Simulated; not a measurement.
**Sc: what changed settings do**

The task: vary one input for Sc at random, run each variation, and where one fails, undo its changes one group at a time.

This is Sc in the fcc structure; at room conditions it is hcp.

Program: an electronic-structure code. Level of theory: DFT PBE, scalar-relativistic, plane waves, PAW for the reference; the trials change it, as their inputs show. These are calculated values, not measurements.

16 further runs of the same task are left out: 4 that didn't finish, 12 set aside as unsound or not needed.

## (1) The system as given

The structure is cubic, space group Fm-3m (No. 225). The conventional cell has a = 4.654 Å, b = 4.654 Å, c = 4.654 Å, α = 90.00°, β = 90.00°, γ = 90.00°. Around Sc (site symmetry m-3m) lie 12 Sc at 3.29 Å.

As a file:

```
CELL_PARAMETERS angstrom
0.00000 2.32685 2.32685
2.32685 0.00000 2.32685
2.32685 2.32685 0.00000
ATOMIC_POSITIONS crystal
Sc 0.00000 0.00000 0.00000
```

The structure comes from the Materials Project (structure only); it is used as listed.

## (2) The reference input

The input, input.yaml:

```yaml
crystal:
  lattice:
    - [0.0, 2.3268462047, 2.3268462047]
    - [2.3268462047, 0.0, 2.3268462047]
    - [2.3268462047, 2.3268462047, 0.0]
  atoms:
    - { symbol: Sc, position: [0.0, 0.0, 0.0] }
basis:
  ecutwfc: 420
kpoints:
  mp_grid: { grid: [8, 8, 8] }
hamiltonian:
  xc: pbe
scf:
  occupations: { method: gaussian, width: 0.1 }
output:
  forces: true
  stress: true
  eigenvalues: true
```

Its results, from an earlier run: -2135.7549 eV/atom at zero smearing, pressure -1.04 GPa, largest force 0.000 eV/Å, no gap on the mesh, in 6 SCF cycles and 0.67 s.

Settings here are deliberately varied, not converged. Energies are extrapolated to zero smearing. Many trials also carry a cap on SCF cycles, which stays when other changes are undone.

## (3) Trial 1

Changes to input.yaml since step 2:

```diff
@@ -11,4 +11,6 @@
   mp_grid: { grid: [8, 8, 8] }
+  band_path: { path: [VBM, CBM], npoints: 5 }
 hamiltonian:
   xc: pbe
+  hubbard: { sites: [{ species: Sc, l: d, u_eff: 2.8 }] }
 scf:
```

Started as:

```bash
$ dft run input.yaml --threads 1 --pin off --max-ram 1331MiB --backend cpu --events-out ev --progress --plain --runs-dir out
```

What it wrote (excerpt; [...] marks lines left out):

```text
Warning: RAYON_NUM_THREADS=1 ignored (pool sized by the plan → 1); use --threads N
Sc: projections on atomic orbitals take those of the free atom [Ne] 3s2 3p6 3d1 4s2, of charge +0.00 (hamiltonian.pseudopotentials.projection_atoms); the dataset's partial waves leave at most 3.7e-7 of an orbital's norm unspanned inside its sphere
[...]
Pseudopotentials: kind: paw
Pseudopotential: Sc, paw, valence charge 11, recommended cutoff 420 eV (normal), Sc.paw
Functional definition: PBE
[...]
Crystal: 1 atoms, lattice volume = 25.196 Å³
Basis set: ecut = 420 eV, 531 PW (Γ), exchange–correlation on 48×48×48 points (8 copies of the dense FFT grid, shifted against one another)
Bands: 10, of which v1, the nominal top of the filled ones, is band 6 counted from 1 (5 counted from 0)
Symmetry: 48 space group operations
Space group: Fm-3m (ITA 225), of the structure as read, at distance tolerance 2.9e-5 Å
k-points: 29 of 512
[...]
SCF iter   1: F=—  HF=-2133.732326 eV  |F-HF|=—  |Δ(HF+E_count)|=         —  Δρ=3.34e-2  dr2=4.11e-1  ethr=3.10e-3  ⟨swp⟩=4.2  Hψ=1431  notcnv=0
[...]
SCF iter   6: F=-2133.660486 eV  HF=-2133.660486 eV  |F-HF|=3.46e-10  |Δ(HF+E_count)|=   3.49e-7  Δρ=1.79e-6  dr2=4.24e-10  ethr=9.09e-10  ⟨swp⟩=5.4  Hψ=1277  notcnv=0
[...]
NSCF: frozen V_eff on 16 k-points
NSCF: frozen V_eff on 16 k-points
NSCF: frozen V_eff on 16 k-points
NSCF: frozen V_eff on 8 k-points
NSCF: frozen V_eff on 16 k-points
NSCF: frozen V_eff on 16 k-points
NSCF: frozen V_eff on 9 k-points
NSCF: frozen V_eff on 16 k-points
NSCF: frozen V_eff on 3 k-points
NSCF: frozen V_eff on 16 k-points
NSCF: frozen V_eff on 6 k-points
NSCF: frozen V_eff on 5 k-points
NSCF: frozen V_eff on 10 k-points
NSCF: frozen V_eff on 4 k-points
NSCF: frozen V_eff on 6 k-points
NSCF: frozen V_eff on 14 k-points
NSCF: frozen V_eff on 6 k-points
WARN: the band path's VBM lies 2.071 eV over its CBM: any gap on the run's own k-points comes from their sampling
NSCF: frozen V_eff on 6 k-points
SCF converged after 6 iterations
Free energy (F): -2133.660486 eV
[...]
E sigma→0 (E₀):  -2133.656644 eV
Entropy (-TS):   -0.007684 eV (-7.684 meV/atom)
Fermi energy:    9.695565 eV
[...]
--- Forces (eV/Å), atoms counted from 1 ---
  atom   1  Sc    -0.00000000     0.00000000     0.00000000
[...]
--- Stress (GPa, compression-positive) ---
        4.024087      -0.000000      -0.000000
       -0.000000       4.024087      -0.000000
       -0.000000      -0.000000       4.024087
  P = ⅓ Tr σ = 4.0241 GPa (40.241 kbar)
--- Band table (eV; the first three rows and the last of 29) ---
  k-point 0: bands = ["-40.8528", "-19.2495", "-19.2495", "-19.2495", "3.9004", "11.2600", "11.2600", "11.2600", "12.5778", "12.5778"]
[...]
Occupation matrices written to <dir>
```

Wall time 3 s (1 thread of an Arm CPU, shared host); peak memory 0.25 GiB.

The run converges in 6 SCF iterations on 29 irreducible k-points: pressure 4.02 GPa, no gap on the mesh. It warns that the count of filled bands differs between k-points. Under a U the state reached may not be the lowest.

## (4) Trial 2

The input, input.yaml:

```yaml
crystal:
  lattice:
    - [0.0, 2.4092137808, 2.4092137808]
    - [2.4092137808, 0.0, 2.4092137808]
    - [2.4092137808, 2.4092137808, 0.0]
  atoms:
    - { symbol: Sc, position: [0.0, 0.0, 0.0] }
basis:
  ecutwfc: 500
kpoints:
  mp_grid: { grid: [3, 7, 2] }
  band_path: { path: [VBM, CBM], npoints: 5 }
hamiltonian:
  xc: r2scan
scf:
  occupations: { method: tetrahedron, width: 0.05 }
  mixing: { algorithm: broyden, globalisation: backtrack }
  initial_density: { chi_scale: 0, normalization: atom }
  max_iter: 55
output:
  forces: true
  stress: true
  eigenvalues: true
```

Started as:

```bash
$ dft run input.yaml --threads 1 --pin off --max-ram 1331MiB --backend cpu --events-out ev --progress --plain --runs-dir out
```

What it wrote (excerpt; [...] marks lines left out):

```text
Warning: output.forces, output.stress, relax.cell or npt_langevin: where a Kohn–Sham band that disperses or a degenerate level is filled in part under the method tetrahedron, the forces or the stress that this run publishes need not agree with its energy (scf.occupations.method in the [...]
Warning: scf.occupations.width is set but nothing reads it: it is the width of a smearing, and this deck's scf.occupations.method fills the bands without one; leave width out of the next deck (a restart compares it), or set method to a smearing (fermi_dirac, gaussian, methfessel_paxton, cold)
Warning: crystal.symmetry: narrowed to the stabiliser of the k-point mesh — unitary ops 48 → 2; excluded 46 operations that carry a point of the 3×7×2 mesh (shift [0, 0, 0]) off the mesh (the run samples exactly the mesh kpoints.mp_grid names, as under crystal.symmetry.detect: false, and [...]
Warning: RAYON_NUM_THREADS=1 ignored (pool sized by the plan → 1); use --threads N
band count auto-derived: 11 (N_el = 11.0; filled up to band 6; 10 by the electrons, moments and atoms)
[...]
Pseudopotentials: kind: paw
Pseudopotential: Sc, paw, valence charge 11, recommended cutoff 500 eV (meta_gga), Sc.paw
Functional definition: r2SCAN
[...]
Crystal: 1 atoms, lattice volume = 27.968 Å³
[...]
NSCF: frozen V_eff on 84 k-points
NSCF: frozen V_eff on 112 k-points
NSCF: frozen V_eff on 18 k-points
NSCF: frozen V_eff on 112 k-points
NSCF: frozen V_eff on 39 k-points
NSCF: frozen V_eff on 112 k-points
NSCF: frozen V_eff on 39 k-points
NSCF: frozen V_eff on 102 k-points
NSCF: frozen V_eff on 58 k-points
NSCF: frozen V_eff on 40 k-points
NSCF: frozen V_eff on 20 k-points
NSCF: frozen V_eff on 28 k-points
NSCF: frozen V_eff on 12 k-points
NSCF: frozen V_eff on 28 k-points
NSCF: frozen V_eff on 12 k-points
NSCF: frozen V_eff on 14 k-points
WARN: the band path's VBM lies 2.135 eV over its CBM: any gap on the run's own k-points comes from their sampling
NSCF: frozen V_eff on 6 k-points
SCF converged after 7 iterations
Stability not checked: this state was not tested for a lower state beside it, because cold or Methfessel-Paxton smearing, or corrected tetrahedra, fill the levels in a way that the test cannot read (fill_not_monotonic; see scf.lower_state_search)
Free energy (F): -2140.542174 eV
[...]
E sigma→0 (E₀):  -2140.542174 eV
Entropy (-TS):   0.000812 eV (0.812 meV/atom)
Fermi energy:    7.960574 eV
[...]
--- Forces (eV/Å), atoms counted from 1 ---
  atom   1  Sc     0.00000000     0.00000000     0.00000000
[...]
--- Stress (GPa, compression-positive) ---
       -5.259366      -0.293154       0.534065
       -0.293153      -6.410332      -0.076815
        0.534062      -0.076815      -7.214614
  P = ⅓ Tr σ = -6.2948 GPa (-62.948 kbar)
--- Band table (eV; the first three rows and the last of 22) ---
  k-point 0: bands = ["-43.9868", "-21.4972", "-21.4753", "-21.3866", "2.6707", "9.5455", "9.5617", "9.5888", "10.7989", "10.8141", "20.2285"]
[...]
```

Wall time 37 s (1 thread of an Arm CPU, shared host); peak memory 0.3 GiB.

The run converges in 7 SCF iterations on 22 irreducible k-points: pressure -6.29 GPa, no gap on the mesh. It warns that the mesh lowers the symmetry; that forces and stress under tetrahedra may miss the energy's slope.

## (5) Trial 3

The input, input.yaml:

```yaml
crystal:
  lattice:
    - [0.0, 2.1823228264, 2.1823228264]
    - [2.1823228264, 0.0, 2.1823228264]
    - [2.1823228264, 2.1823228264, 0.0]
  atoms:
    - { symbol: Sc, position: [0.0, 0.0, 0.0] }
basis:
  ecutwfc: 60
kpoints:
  mp_grid: { grid: [8, 8, 8] }
hamiltonian:
  xc: pbe
scf:
  occupations: { method: gaussian, width: 0.1 }
  n_extra_bands: 3
  max_iter: 85
output:
  forces: true
  stress: true
  eigenvalues: true
relax:
  adjacent_minimum: "off"
  f_tol: 0.02
md:
  timestep: 3.0
  n_steps: 3
  ensemble: nvt_nose_hoover
  temperature: 100
  initial_velocities: maxwell_boltzmann
  seed: 82
```

Started as:

```bash
$ dft run input.yaml --threads 1 --pin off --max-ram 1331MiB --backend cpu --events-out ev --progress --plain --runs-dir out
```

What it wrote:

```text
Error: YAML parse error: relax, md: an input makes one kind of run: give each of these sections an input of its own (the manual's quickstart, § A run on a saved structure, says how one follows another)
```

It took 0.01 s on 1 thread, shared host; peak memory 0.05 GiB.

The program refuses the input.

## (6) Trial 3, with the task set back

Changes to input.yaml since step 5:

```diff
@@ -21,11 +21 @@
   eigenvalues: true
-relax:
-  adjacent_minimum: "off"
-  f_tol: 0.02
-md:
-  timestep: 3.0
-  n_steps: 3
-  ensemble: nvt_nose_hoover
-  temperature: 100
-  initial_velocities: maxwell_boltzmann
-  seed: 82
```

Started as:

```bash
$ dft run input.yaml --threads 1 --pin off --max-ram 1331MiB --backend cpu --events-out ev --progress --plain --runs-dir out
```

What it wrote (excerpt; [...] marks lines left out):

```text
Warning: basis.ecutwfc = 60 eV is below the records' recommended 420 eV, and the density's cutoff is lower with it unless basis.ecutrho_ratio is high enough to keep the records' density cutoff: compare with a run at a higher cutoff
Warning: RAYON_NUM_THREADS=1 ignored (pool sized by the plan → 1); use --threads N
scf.n_extra_bands = 3 over 6 filled bands (N_el = 11.0): the run solves 9 bands
[...]
Pseudopotentials: kind: paw
Pseudopotential: Sc, paw, valence charge 11, recommended cutoff 420 eV (normal), Sc.paw
Functional definition: PBE
[...]
Crystal: 1 atoms, lattice volume = 20.787 Å³
Basis set: ecut = 60 eV, 15 PW (Γ), exchange–correlation on 16×16×16 points (8 copies of the dense FFT grid, shifted against one another)
Bands: 9, of which v1, the nominal top of the filled ones, is band 6 counted from 1 (5 counted from 0)
Symmetry: 48 space group operations
Space group: Fm-3m (ITA 225), of the structure as read, at distance tolerance 2.7e-5 Å
k-points: 29 of 512
[...]
SCF iter   1: F=—  HF=-2017.706063 eV  |F-HF|=—  |Δ(HF+E_count)|=         —  Δρ=6.98e-1  dr2=8.45e1  ethr=1.77e-3  ⟨swp⟩=1.0  Hψ=620  notcnv=0
[...]
SCF iter   8: F=-1950.451728 eV  HF=-1950.451728 eV  |F-HF|=1.00e-8  |Δ(HF+E_count)|=   4.38e-8  Δρ=2.04e-5  dr2=7.66e-8  ethr=9.09e-10  ⟨swp⟩=2.1  Hψ=778  notcnv=0
[...]
SCF converged after 8 iterations
Free energy (F): -1950.451728 eV
[...]
E sigma→0 (E₀):  -1950.449468 eV
Entropy (-TS):   -0.004520 eV (-4.520 meV/atom)
Fermi energy:    17.993533 eV
[...]
--- Forces (eV/Å), atoms counted from 1 ---
  atom   1  Sc    -0.00000000    -0.00000000     0.00000000
[...]
--- Stress (GPa, compression-positive) ---
      -95.858561       0.000000      -0.000000
        0.000000     -95.858561       0.000000
       -0.000000       0.000000     -95.858561
  P = ⅓ Tr σ = -95.8586 GPa (-958.586 kbar)
--- Band table (eV; the first three rows and the last of 29) ---
  k-point 0: bands = ["-57.1010", "-3.8791", "-3.8791", "-3.8791", "8.2998", "22.8265", "22.8265", "22.8265", "26.1981"]
[...]
```

Wall time 0.34 s (1 thread of an Arm CPU, shared host); peak memory 0.23 GiB.

The run converges in 8 SCF iterations on 29 irreducible k-points: energy 185 eV per atom above the reference, pressure -95.86 GPa, no gap on the mesh. It warns that the cutoff lies under the recommended one.

[end of part 1 of 2]
